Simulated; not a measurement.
# AsHF (quartet): PBE, r2SCAN, PBE0, B3LYP, wB97M-V, B2PLYP over vertical spin and charge gaps, cc-pVTZ

How well do these functionals follow the top wave-function level for AsHF (quartet) over vertical spin and charge gaps?

The runs use an electronic-structure code, Gaussian basis; cc-pVTZ, all electrons in the functionals, frozen cores in the correlation of double hybrids and RPA.

To be run: PBE, r2SCAN, PBE0, B3LYP, wB97M-V, B2PLYP, at charge 0, quartet; charge 0, doublet; charge 0, sextet; charge 1, triplet; charge 1, quintet.

7 further runs of the same task are left out: 2 for a known fault of the program, 5 set aside as unsound or not needed. Runs told in other sessions of the task aren't counted.

**1. What is computed**

The geometry is a PBE0/def2-TZVP stationary point (not a proven minimum). No spin-orbit coupling is included. The filled d shell of As may be among the frozen orbitals whatever the setting's name suggests.

3 atoms, charge 0, spin multiplicity 4.

Atoms are counted from 1 here; the program's logs count them from 0.

Bond lengths: F1–As2 1.800 Å, As2–H3 1.675 Å. Angles: F1–As2–H3 180.0°.

No dispersion term is added; wB97M-V holds VV10 nonlocal correlation. B3LYP takes the VWN-RPA correlation.

The geometry shown and the zero of energy belong to the point charge 0, quartet. The yardstick, UCCSDT(Q), and other wave-function levels (R restricted, U unrestricted, valence and pair active spaces) come from earlier runs.

**2. PBE, charge 0, quartet**

in.yaml

```yaml
crystal:
  periodic: [false, false, false]
  atoms:
    - {symbol: F, position_ang: [0.000000, 0.000000, 1.758700]}
    - {symbol: As, position_ang: [0.000000, 0.000000, -0.041600]}
    - {symbol: H, position_ang: [0.000000, 0.000000, -1.717100]}
basis:
  gaussian: {orbitals: cc-pVTZ}
magnetization: {spin_polarized: true, initial_magnetization: 3}
hamiltonian: {xc: {name: PBE}}
output: {orbitals: {seedname: orbitals}}
```

Command:

```bash
$ dft run in.yaml --threads 1 --pin off --events-out ev --progress --plain --max-ram 4096MiB --backend cpu
```

Output (excerpt; [...] marks lines left out):

```text
Functional definition: PBE
  name "PBE"
  cite "Perdew, Burke & Ernzerhof, Phys. Rev. Lett. 77, 3865 (1996) doi:10.1103/PhysRevLett.77.3865"
  parent pbe
[...]
577 factors; their error is unknown
[...]
mean field -63561.81181362 eV, -2335.8535004069 hartree, gradient 3.5e-5 eV, S^2 3.753267; 0 other end points of the search recorded, 0 dependent functions left out
reference -63561.81184508 eV, -2335.8535015631 hartree; 23, 20 occupied and 64, 67 virtual orbitals, 577 factors
Total energy: -63561.81184508 eV, -2335.8535015631 hartree
```

Wall time 1.2 s (1 thread of AMD EPYC 7R13, shared host).

From the report: ⟨S²⟩ of the determinant 3.753 (pure quartet: 3.75).

**3. PBE, charge 0, doublet**

in.yaml, as its differences from that of step 2:

```diff
@@ -8,3 +8,3 @@
   gaussian: {orbitals: cc-pVTZ}
-magnetization: {spin_polarized: true, initial_magnetization: 3}
+magnetization: {spin_polarized: true, initial_magnetization: 1}
 hamiltonian: {xc: {name: PBE}}
```

The command is unchanged.

Output (excerpt; [...] marks lines left out):

```text
Functional definition: PBE
  name "PBE"
  cite "Perdew, Burke & Ernzerhof, Phys. Rev. Lett. 77, 3865 (1996) doi:10.1103/PhysRevLett.77.3865"
  parent pbe
[...]
577 factors; their error is unknown
[...]
mean field -63561.34468494 eV, -2335.8363337447 hartree, gradient 8.6e-6 eV, S^2 1.517261; 20 other end points of the search recorded, 0 dependent functions left out
reference -63561.34471295 eV, -2335.8363347739 hartree; 22, 21 occupied and 65, 66 virtual orbitals, 577 factors
Total energy: -63561.34471295 eV, -2335.8363347739 hartree
```

Wall time 17 s (1 thread of AMD EPYC 7R13, shared host).

From the report: ⟨S²⟩ of the determinant 1.517 (pure doublet: 0.75). The determinant of PBE (⟨S²⟩ 1.52) is far from a pure spin state, so its energy mixes those of several spin states; that is harmless only where they are near-degenerate.

From charge 0, quartet: +10.8 kcal/mol.

**4. PBE, charge 0, sextet**

in.yaml, as its differences from that of step 3:

```diff
@@ -8,3 +8,3 @@
   gaussian: {orbitals: cc-pVTZ}
-magnetization: {spin_polarized: true, initial_magnetization: 1}
+magnetization: {spin_polarized: true, initial_magnetization: 5}
 hamiltonian: {xc: {name: PBE}}
```

The command is unchanged.

Output (excerpt; [...] marks lines left out):

```text
Functional definition: PBE
  name "PBE"
  cite "Perdew, Burke & Ernzerhof, Phys. Rev. Lett. 77, 3865 (1996) doi:10.1103/PhysRevLett.77.3865"
  parent pbe
[...]
577 factors; their error is unknown
[...]
mean field -63550.87006064 eV, -2335.4513984017 hartree, gradient 1.4e-5 eV, S^2 8.752246; 11 other end points of the search recorded, 0 dependent functions left out
reference -63550.87009675 eV, -2335.4513997288 hartree; 24, 19 occupied and 63, 68 virtual orbitals, 577 factors
Total energy: -63550.87009675 eV, -2335.4513997288 hartree
```

Wall time 6.5 s (1 thread of AMD EPYC 7R13, shared host).

From the report: ⟨S²⟩ of the determinant 8.752 (pure sextet: 8.75).

From charge 0, quartet: +252.3 kcal/mol.

**5. PBE, charge 1, triplet**

in.yaml, as its differences from that of step 4:

```diff
@@ -8,3 +8,4 @@
   gaussian: {orbitals: cc-pVTZ}
-magnetization: {spin_polarized: true, initial_magnetization: 5}
+total_charge: 1
+magnetization: {spin_polarized: true, initial_magnetization: 2}
 hamiltonian: {xc: {name: PBE}}
```

Same command.

Output (excerpt; [...] marks lines left out):

```text
Functional definition: PBE
  name "PBE"
  cite "Perdew, Burke & Ernzerhof, Phys. Rev. Lett. 77, 3865 (1996) doi:10.1103/PhysRevLett.77.3865"
  parent pbe
[...]
577 factors; their error is unknown
[...]
mean field -63552.19427983 eV, -2335.5000625592 hartree, gradient 2.7e-5 eV, S^2 2.006281; 4 other end points of the search recorded, 0 dependent functions left out
reference -63552.19431109 eV, -2335.5000637081 hartree; 22, 20 occupied and 65, 67 virtual orbitals, 577 factors
Total energy: -63552.19431109 eV, -2335.5000637081 hartree
```

Wall time 3.5 s (1 thread of AMD EPYC 7R13, shared host).

From the report: ⟨S²⟩ of the determinant 2.006 (pure triplet: 2.00).

From charge 0, quartet: +221.8 kcal/mol.

**6. PBE, charge 1, quintet**

in.yaml, as its differences from that of step 5:

```diff
@@ -9,3 +9,3 @@
 total_charge: 1
-magnetization: {spin_polarized: true, initial_magnetization: 2}
+magnetization: {spin_polarized: true, initial_magnetization: 4}
 hamiltonian: {xc: {name: PBE}}
```

Launched as before.

Output (excerpt; [...] marks lines left out):

```text
Functional definition: PBE
  name "PBE"
  cite "Perdew, Burke & Ernzerhof, Phys. Rev. Lett. 77, 3865 (1996) doi:10.1103/PhysRevLett.77.3865"
  parent pbe
[...]
577 factors; their error is unknown
[...]
mean field -63547.42457117 eV, -2335.3247789991 hartree, gradient 3.2e-5 eV, S^2 6.003077; 10 other end points of the search recorded, 0 dependent functions left out
reference -63547.42460320 eV, -2335.3247801760 hartree; 23, 19 occupied and 64, 68 virtual orbitals, 577 factors
Total energy: -63547.42460320 eV, -2335.3247801760 hartree
```

Run time: 6 s. Hardware: 1 thread of AMD EPYC 7R13, shared host.

From the report: ⟨S²⟩ of the determinant 6.003 (pure quintet: 6.00).

From charge 0, quartet: +331.8 kcal/mol.

**7. r2SCAN, charge 0, quartet**

in.yaml

```yaml
crystal:
  periodic: [false, false, false]
  atoms:
    - {symbol: F, position_ang: [0.000000, 0.000000, 1.758700]}
    - {symbol: As, position_ang: [0.000000, 0.000000, -0.041600]}
    - {symbol: H, position_ang: [0.000000, 0.000000, -1.717100]}
basis:
  gaussian: {orbitals: cc-pVTZ}
magnetization: {spin_polarized: true, initial_magnetization: 3}
hamiltonian: {xc: {name: r2SCAN}}
output: {forces: true}
```

Same command.

Output:

```text
Functional definition: r2SCAN
  name "r2SCAN"
  cite "Furness, Kaplan, Ning, Perdew & Sun, J. Phys. Chem. Lett. 11, 8208 (2020) doi:10.1021/acs.jpclett.0c02405"
  cite "Furness, Kaplan, Ning, Perdew & Sun, J. Phys. Chem. Lett. 11, 9248 (2020) doi:10.1021/acs.jpclett.0c03077"
  parent r2scan
  parameter k0 = 0.174
  parameter k1 = 0.065
  parameter a1 = 4.9479
  exchange = r2scan_x(k0 = k0, k1 = k1, a1 = a1)
  correlation = r2scan_c
577 factors; their error is unknown
mean field evaluation 1: about -63571.0132 eV, gradient 2.1e1 eV
mean field evaluation 2: about -63560.8068 eV, gradient 5.9e1 eV
mean field evaluation 4: about -63572.2577 eV, gradient 2.0e0 eV
mean field evaluation 8: about -63572.2790 eV, gradient 6.5e-2 eV
mean field evaluation 16: about -63572.2621 eV, gradient 7.1e-5 eV
mean field -63572.26205321 eV, -2336.2375396286 hartree, gradient 7.1e-5 eV, S^2 3.759015; 0 other end points of the search recorded, 0 dependent functions left out
the calculation of the forces begins
reference -63572.26206370 eV, -2336.2375400141 hartree; 23, 20 occupied and 64, 67 virtual orbitals, 577 factors
Total energy: -63572.26206370 eV, -2336.2375400141 hartree
Atom 0 at     0.000000     0.000000     1.758700 Å, force    -0.000000     0.000000     0.049658 eV/Å
Atom 1 at     0.000000     0.000000    -0.041600 Å, force     0.000000    -0.000000     0.006643 eV/Å
Atom 2 at     0.000000     0.000000    -1.717100 Å, force    -0.000000    -0.000000    -0.056302 eV/Å
Dipole moment:    -0.000000     0.000000    -0.392992 e Å
```

It took 3 s on 1 thread of AMD EPYC 7R13, shared host.

From the report: ⟨S²⟩ of the determinant 3.759 (pure quartet: 3.75).

**8. r2SCAN, charge 0, doublet**

in.yaml, as its differences from that of step 7:

```diff
@@ -8,4 +8,3 @@
   gaussian: {orbitals: cc-pVTZ}
-magnetization: {spin_polarized: true, initial_magnetization: 3}
+magnetization: {spin_polarized: true, initial_magnetization: 1}
 hamiltonian: {xc: {name: r2SCAN}}
-output: {forces: true}
```

The command is unchanged.

Output (excerpt; [...] marks lines left out):

```text
Functional definition: r2SCAN
  name "r2SCAN"
  cite "Furness, Kaplan, Ning, Perdew & Sun, J. Phys. Chem. Lett. 11, 8208 (2020) doi:10.1021/acs.jpclett.0c02405"
  cite "Furness, Kaplan, Ning, Perdew & Sun, J. Phys. Chem. Lett. 11, 9248 (2020) doi:10.1021/acs.jpclett.0c03077"
  parent r2scan
[...]
577 factors; their error is unknown
[...]
mean field -63571.60362111 eV, -2336.2133426952 hartree, gradient 4.5e-6 eV, S^2 1.769254; 14 other end points of the search recorded, 0 dependent functions left out
reference -63571.60363127 eV, -2336.2133430684 hartree; 22, 21 occupied and 65, 66 virtual orbitals, 577 factors
Total energy: -63571.60363127 eV, -2336.2133430684 hartree
```

It took 28 s on 1 thread of AMD EPYC 7R13, shared host.

From the report: ⟨S²⟩ of the determinant 1.769 (pure doublet: 0.75). The determinant of r2SCAN (⟨S²⟩ 1.77) is far from a pure spin state, so its energy mixes those of several spin states; that is harmless only where they are near-degenerate.

From charge 0, quartet: +15.2 kcal/mol.

**9. r2SCAN, charge 0, sextet**

in.yaml, as its differences from that of step 8:

```diff
@@ -8,3 +8,3 @@
   gaussian: {orbitals: cc-pVTZ}
-magnetization: {spin_polarized: true, initial_magnetization: 1}
+magnetization: {spin_polarized: true, initial_magnetization: 5}
 hamiltonian: {xc: {name: r2SCAN}}
```

Same command.

Output (excerpt; [...] marks lines left out):

```text
Functional definition: r2SCAN
  name "r2SCAN"
  cite "Furness, Kaplan, Ning, Perdew & Sun, J. Phys. Chem. Lett. 11, 8208 (2020) doi:10.1021/acs.jpclett.0c02405"
  cite "Furness, Kaplan, Ning, Perdew & Sun, J. Phys. Chem. Lett. 11, 9248 (2020) doi:10.1021/acs.jpclett.0c03077"
  parent r2scan
[...]
577 factors; their error is unknown
[...]
mean field -63561.21215102 eV, -2335.8314632129 hartree, gradient 7.5e-6 eV, S^2 8.754723; 9 other end points of the search recorded, 0 dependent functions left out
reference -63561.21216222 eV, -2335.8314636248 hartree; 24, 19 occupied and 63, 68 virtual orbitals, 577 factors
Total energy: -63561.21216222 eV, -2335.8314636248 hartree
```

Wall time 16 s (1 thread of AMD EPYC 7R13, shared host).

From the report: ⟨S²⟩ of the determinant 8.755 (pure sextet: 8.75).

From charge 0, quartet: +254.8 kcal/mol.

**10. r2SCAN, charge 1, triplet**

in.yaml, as its differences from that of step 9:

```diff
@@ -8,3 +8,4 @@
   gaussian: {orbitals: cc-pVTZ}
-magnetization: {spin_polarized: true, initial_magnetization: 5}
+total_charge: 1
+magnetization: {spin_polarized: true, initial_magnetization: 2}
 hamiltonian: {xc: {name: r2SCAN}}
```

The command is unchanged.

Output (excerpt; [...] marks lines left out):

```text
Functional definition: r2SCAN
  name "r2SCAN"
  cite "Furness, Kaplan, Ning, Perdew & Sun, J. Phys. Chem. Lett. 11, 8208 (2020) doi:10.1021/acs.jpclett.0c02405"
  cite "Furness, Kaplan, Ning, Perdew & Sun, J. Phys. Chem. Lett. 11, 9248 (2020) doi:10.1021/acs.jpclett.0c03077"
  parent r2scan
[...]
577 factors; their error is unknown
[...]
mean field -63562.31860154 eV, -2335.8721245197 hartree, gradient 2.6e-5 eV, S^2 2.013621; 5 other end points of the search recorded, 0 dependent functions left out
reference -63562.31861223 eV, -2335.8721249123 hartree; 22, 20 occupied and 65, 67 virtual orbitals, 577 factors
Total energy: -63562.31861223 eV, -2335.8721249123 hartree
```

Run time: 8.5 s. Hardware: 1 thread of AMD EPYC 7R13, shared host.

From the report: ⟨S²⟩ of the determinant 2.014 (pure triplet: 2.00).

From charge 0, quartet: +229.3 kcal/mol.

**11. r2SCAN, charge 1, quintet**

in.yaml, as its differences from that of step 10:

```diff
@@ -9,3 +9,4 @@
 total_charge: 1
-magnetization: {spin_polarized: true, initial_magnetization: 2}
+magnetization: {spin_polarized: true, initial_magnetization: 4}
 hamiltonian: {xc: {name: r2SCAN}}
+output: {forces: true}
```

Same command.

Output:

```text
Functional definition: r2SCAN
  name "r2SCAN"
  cite "Furness, Kaplan, Ning, Perdew & Sun, J. Phys. Chem. Lett. 11, 8208 (2020) doi:10.1021/acs.jpclett.0c02405"
  cite "Furness, Kaplan, Ning, Perdew & Sun, J. Phys. Chem. Lett. 11, 9248 (2020) doi:10.1021/acs.jpclett.0c03077"
  parent r2scan
  parameter k0 = 0.174
  parameter k1 = 0.065
  parameter a1 = 4.9479
  exchange = r2scan_x(k0 = k0, k1 = k1, a1 = a1)
  correlation = r2scan_c
577 factors; their error is unknown
mean field evaluation 1: about -63542.2054 eV, gradient 6.7e1 eV
mean field evaluation 2: about -63312.4452 eV, gradient 2.0e2 eV
mean field evaluation 4: about -63557.2048 eV, gradient 1.3e1 eV
mean field evaluation 8: about -63558.0141 eV, gradient 9.1e-2 eV
mean field evaluation 16: about -63557.9953 eV, gradient 2.6e-5 eV
mean field evaluation 32: about -63557.9911 eV, gradient 8.9e-1 eV
mean field evaluation 64: about -63557.5558 eV, gradient 1.8e0 eV
mean field evaluation 96: about -63557.9951 eV, gradient 5.9e-2 eV
mean field -63557.99527914 eV, -2335.7132453519 hartree, gradient 3.5e-6 eV, S^2 6.009994; 5 other end points of the search recorded, 0 dependent functions left out
the calculation of the forces begins
reference -63557.99528999 eV, -2335.7132457507 hartree; 23, 19 occupied and 64, 68 virtual orbitals, 577 factors
Total energy: -63557.99528999 eV, -2335.7132457507 hartree
Atom 0 at     0.000000     0.000000     1.758700 Å, force    -0.000000    -0.000000     7.212469 eV/Å
Atom 1 at     0.000000     0.000000    -0.041600 Å, force     0.000000     0.000000    -7.284830 eV/Å
Atom 2 at     0.000000     0.000000    -1.717100 Å, force    -0.000000    -0.000000     0.072361 eV/Å
Dipole moment:     0.000000     0.000000     0.031902 e Å
```

Run time: 29 s. Hardware: 1 thread of AMD EPYC 7R13, shared host.

From the report: ⟨S²⟩ of the determinant 6.010 (pure quintet: 6.00).

From charge 0, quartet: +329.0 kcal/mol.

**12. PBE0, charge 0, quartet**

in.yaml, as its differences from that of step 11:

```diff
@@ -8,5 +8,4 @@
   gaussian: {orbitals: cc-pVTZ}
-total_charge: 1
-magnetization: {spin_polarized: true, initial_magnetization: 4}
-hamiltonian: {xc: {name: r2SCAN}}
-output: {forces: true}
+magnetization: {spin_polarized: true, initial_magnetization: 3}
+hamiltonian: {xc: {name: PBE0}}
+output: {forces: true, orbitals: {seedname: orbitals}}
```

The command is unchanged.

Output (excerpt; [...] marks lines left out):

```text
Functional definition: PBE0
  name "PBE0"
  cite "Adamo & Barone, J. Chem. Phys. 110, 6158 (1999) doi:10.1063/1.478522"
  cite "Perdew, Burke & Ernzerhof, Phys. Rev. Lett. 77, 3865 (1996) doi:10.1103/PhysRevLett.77.3865"
  parent pbe
[...]
630 factors; their error is unknown
[...]
mean field -63563.48017397 eV, -2335.9148115192 hartree, gradient 4.5e-5 eV, S^2 3.757657; 0 other end points of the search recorded, 0 dependent functions left out
[...]
reference -63563.48019750 eV, -2335.9148123839 hartree; 23, 20 occupied and 64, 67 virtual orbitals, 630 factors
Total energy: -63563.48019750 eV, -2335.9148123839 hartree
Atom 0 at     0.000000     0.000000     1.758700 Å, force     0.000000    -0.000000    -0.044967 eV/Å
Atom 1 at     0.000000     0.000000    -0.041600 Å, force    -0.000000     0.000000     0.051661 eV/Å
Atom 2 at     0.000000     0.000000    -1.717100 Å, force     0.000000    -0.000000    -0.006694 eV/Å
Dipole moment:    -0.000000     0.000000    -0.420644 e Å
```

Wall time 1.8 s (1 thread of AMD EPYC 7R13, shared host).

From the report: ⟨S²⟩ of the determinant 3.758 (pure quartet: 3.75).

**13. PBE0, charge 0, doublet**

in.yaml, as its differences from that of step 12:

```diff
@@ -8,4 +8,4 @@
   gaussian: {orbitals: cc-pVTZ}
-magnetization: {spin_polarized: true, initial_magnetization: 3}
+magnetization: {spin_polarized: true, initial_magnetization: 1}
 hamiltonian: {xc: {name: PBE0}}
-output: {forces: true, orbitals: {seedname: orbitals}}
+output: {orbitals: {seedname: orbitals}}
```

Launched as before.

Output (excerpt; [...] marks lines left out):

```text
Functional definition: PBE0
  name "PBE0"
  cite "Adamo & Barone, J. Chem. Phys. 110, 6158 (1999) doi:10.1063/1.478522"
  cite "Perdew, Burke & Ernzerhof, Phys. Rev. Lett. 77, 3865 (1996) doi:10.1103/PhysRevLett.77.3865"
  parent pbe
[...]
630 factors; their error is unknown
[...]
mean field -63562.82072165 eV, -2335.8905770932 hartree, gradient 8.6e-6 eV, S^2 1.557070; 8 other end points of the search recorded, 0 dependent functions left out
reference -63562.82074234 eV, -2335.8905778538 hartree; 22, 21 occupied and 65, 66 virtual orbitals, 630 factors
Total energy: -63562.82074234 eV, -2335.8905778538 hartree
```

Run time: 14 s. Hardware: 1 thread of AMD EPYC 7R13, shared host; peak memory 0.27 GiB.

From the report: ⟨S²⟩ of the determinant 1.557 (pure doublet: 0.75). The determinant of PBE0 (⟨S²⟩ 1.56) is far from a pure spin state, so its energy mixes those of several spin states; that is harmless only where they are near-degenerate.

From charge 0, quartet: +15.2 kcal/mol.

Orbitals, density, ELF and potential are computed afterwards from the orbital file.

Frontier orbitals at PBE0/cc-pVTZ (alpha spin), with the share of their density that lies nearest to each atom:

```
orbital  energy (eV)                     lies on
   HOMO        -7.14   As2 79 %; F1 13 %; H3 9 %
   LUMO        -4.34  As2 65 %; H3 21 %; F1 15 %
```

ELF in a plane through or near 3 of the atoms.

Ten even steps from ' ' (0.00) to '@' (1.00):
```
                                                        
                        ::----::                        
                      ..==****++..                      
                    ..--**####**..                      
          ..::........--##%%%%**..                      
        ::==**++==::::==##%%%%##::  ..::::..            
      ..++%%@@%%##++==++********::::==++++--::          
      --%%@@@@@@@@%%**++::....::::==##%%%%**--..        
      ++@@@@@@@@@@@@%%==--++++::--**%%##%%##==::        
      **@@@@@@@@@@@@%%--++++**==--####::++##++::        
      **@@@@@@@@@@@@%%--++==**==--####::++##++::        
      ++@@@@@@@@@@@@%%==--**++::--**%%%%%%##==::        
      --%%@@@@@@@@%%**++--::::--::==##%%##**--..        
      ..++%%@@%%##++==++********::::==++++--::          
        ::==**++==::::==##%%%%##::  ..::::..            
          ............--##%%%%**..                      
                    ..--**####**..                      
                      ..==****++..                      
                        ::----::                        
                                                        
```
The map spans 8.7 Å across and 5.2 Å up, centred on the molecule. Atoms in the plane (x, y in Å): F1 (1.8, 0.0), As2 (0.0, 0.0), H3 (-1.7, 0.0).

On the surface of density 0.002 e/bohr³ the electrostatic potential runs from -1.11 V near F1 to 1.53 V near As2.

The spin density lies nearest to As2 72 %; F1 14 % (both signs); H3 14 % (both signs).

**14. PBE0, charge 0, sextet**

in.yaml, as its differences from that of step 13:

```diff
@@ -8,3 +8,3 @@
   gaussian: {orbitals: cc-pVTZ}
-magnetization: {spin_polarized: true, initial_magnetization: 1}
+magnetization: {spin_polarized: true, initial_magnetization: 5}
 hamiltonian: {xc: {name: PBE0}}
```

Launched as before.

Output (excerpt; [...] marks lines left out):

```text
Functional definition: PBE0
  name "PBE0"
  cite "Adamo & Barone, J. Chem. Phys. 110, 6158 (1999) doi:10.1063/1.478522"
  cite "Perdew, Burke & Ernzerhof, Phys. Rev. Lett. 77, 3865 (1996) doi:10.1103/PhysRevLett.77.3865"
  parent pbe
[...]
630 factors; their error is unknown
[...]
mean field -63552.52129500 eV, -2335.5120801453 hartree, gradient 3.4e-6 eV, S^2 8.753779; 5 other end points of the search recorded, 0 dependent functions left out
reference -63552.52132219 eV, -2335.5120811445 hartree; 24, 19 occupied and 63, 68 virtual orbitals, 630 factors
Total energy: -63552.52132219 eV, -2335.5120811445 hartree
```

Run time: 7.5 s. Hardware: 1 thread of AMD EPYC 7R13, shared host; peak memory 0.25 GiB.

From the report: ⟨S²⟩ of the determinant 8.754 (pure sextet: 8.75).

From charge 0, quartet: +252.7 kcal/mol.

**15. PBE0, charge 1, triplet**

in.yaml, as its differences from that of step 14:

```diff
@@ -8,3 +8,4 @@
   gaussian: {orbitals: cc-pVTZ}
-magnetization: {spin_polarized: true, initial_magnetization: 5}
+total_charge: 1
+magnetization: {spin_polarized: true, initial_magnetization: 2}
 hamiltonian: {xc: {name: PBE0}}
```

Same command.

Output (excerpt; [...] marks lines left out):

```text
Functional definition: PBE0
  name "PBE0"
  cite "Adamo & Barone, J. Chem. Phys. 110, 6158 (1999) doi:10.1063/1.478522"
  cite "Perdew, Burke & Ernzerhof, Phys. Rev. Lett. 77, 3865 (1996) doi:10.1103/PhysRevLett.77.3865"
  parent pbe
[...]
630 factors; their error is unknown
[...]
mean field -63553.58784315 eV, -2335.5512750666 hartree, gradient 4.3e-5 eV, S^2 2.011952; 1 other end points of the search recorded, 0 dependent functions left out
reference -63553.58786685 eV, -2335.5512759377 hartree; 22, 20 occupied and 65, 67 virtual orbitals, 630 factors
Total energy: -63553.58786685 eV, -2335.5512759377 hartree
```

It took 1.8 s on 1 thread of AMD EPYC 7R13, shared host.

From the report: ⟨S²⟩ of the determinant 2.012 (pure triplet: 2.00).

From charge 0, quartet: +228.1 kcal/mol.

[end of part 1 of 3]
